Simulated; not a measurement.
# Excited configurations of Ag

Aim: excitation energies and quantum defects of the outer electron of Ag, by total-energy differences.

Program: a radial shooting solver on a logarithmic mesh, Libxc functionals. Level of theory: Dirac Kohn-Sham, PBE, spin-unpolarised, spherical densities, point nucleus; open shells are shared between the two j in proportion to 2j + 1. These are calculated values, not measurements, unless marked.

### 1 The atom as given

* element: silver (Z = 47)
* charge: 0
* electrons: 47
* configuration: [Kr] 4d10 5s1

The outer shells:

Ag
```
[Kr] core
4d [↑↓][↑↓][↑↓][↑↓][↑↓]
5s [↑ ]
```

### 2 Ground configuration: [Kr] 4d10 5s1

Input:

```text
Z 47
configuration [Kr] 4d10 5s1
relativity Dirac
functional pbe,pbe
spin unpolarised
j_filling average
nucleus point
c 137.035999084
```

### 3 The ion: [Kr] 4d10

Input: that of step 2 with these lines changed.

```diff
@@ -1,3 +1,3 @@
 Z 47
-configuration [Kr] 4d10 5s1
+configuration [Kr] 4d10
 relativity Dirac
```

### 4 Outer electron in 4f: [Kr] 4d10 4f1

Input: that of step 3 with these lines changed.

```diff
@@ -1,3 +1,3 @@
 Z 47
-configuration [Kr] 4d10
+configuration [Kr] 4d10 4f1
 relativity Dirac
```

### 5 Outer electron in 5p: [Kr] 4d10 5p1

Input: that of step 4 with these lines changed.

```diff
@@ -1,3 +1,3 @@
 Z 47
-configuration [Kr] 4d10 4f1
+configuration [Kr] 4d10 5p1
 relativity Dirac
```

### 6 Outer electron in 6p: [Kr] 4d10 6p1

Input: that of step 5 with these lines changed.

```diff
@@ -1,3 +1,3 @@
 Z 47
-configuration [Kr] 4d10 5p1
+configuration [Kr] 4d10 6p1
 relativity Dirac
```

### 7 Outer electron in 6f: [Kr] 4d10 6f1

Input: that of step 6 with these lines changed.

```diff
@@ -1,3 +1,3 @@
 Z 47
-configuration [Kr] 4d10 6p1
+configuration [Kr] 4d10 6f1
 relativity Dirac
```

### 8 Outer electron in 7d: [Kr] 4d10 7d1

Input: that of step 7 with these lines changed.

```diff
@@ -1,3 +1,3 @@
 Z 47
-configuration [Kr] 4d10 6f1
+configuration [Kr] 4d10 7d1
 relativity Dirac
```

**Question.** What will these runs give? Wanted: for each run, outer orbital; excitation; binding; n*; quantum defect; <r>.

As calculated:

```
outer orbital  excitation (eV)  binding (eV)     n*  quantum defect  <r> (bohr)
           4f            6.851         0.908  3.870           0.130       17.46
           5p            3.863         3.897  1.869           3.131       4.843
           6p            5.987         1.772  2.771           3.229       11.36
           6f            7.308         0.451  5.491           0.509       44.40
           7d            7.101         0.658  4.547           2.453       31.22
```

What this shows: Binding is E(ion) − E, and n* = 1/√(2·binding) in atomic units. The Δ-SCF energy to the ion that was run is 7.759 eV (NIST's first ionisation energy, to the ion's ground state: 7.576 eV, measured). Mean quantum defects: f 0.32, p 3.18, d 2.45. They fall with l, since high-l orbitals stay out of the core. Self-interaction in the functional shifts them, so they are the method's values and not measured ones. Spin polarisation and multiplet splitting are left out, so open shells lie too high by an amount that depends on their filling.

**Sources of the measured values.**

NIST reports: ionisation energy of Ag 7.57623 eV.

Timing: 7 timed runs behind this took 0.14 to 0.25 s of wall time each (median 0.17 s), on one thread (processor not recorded).
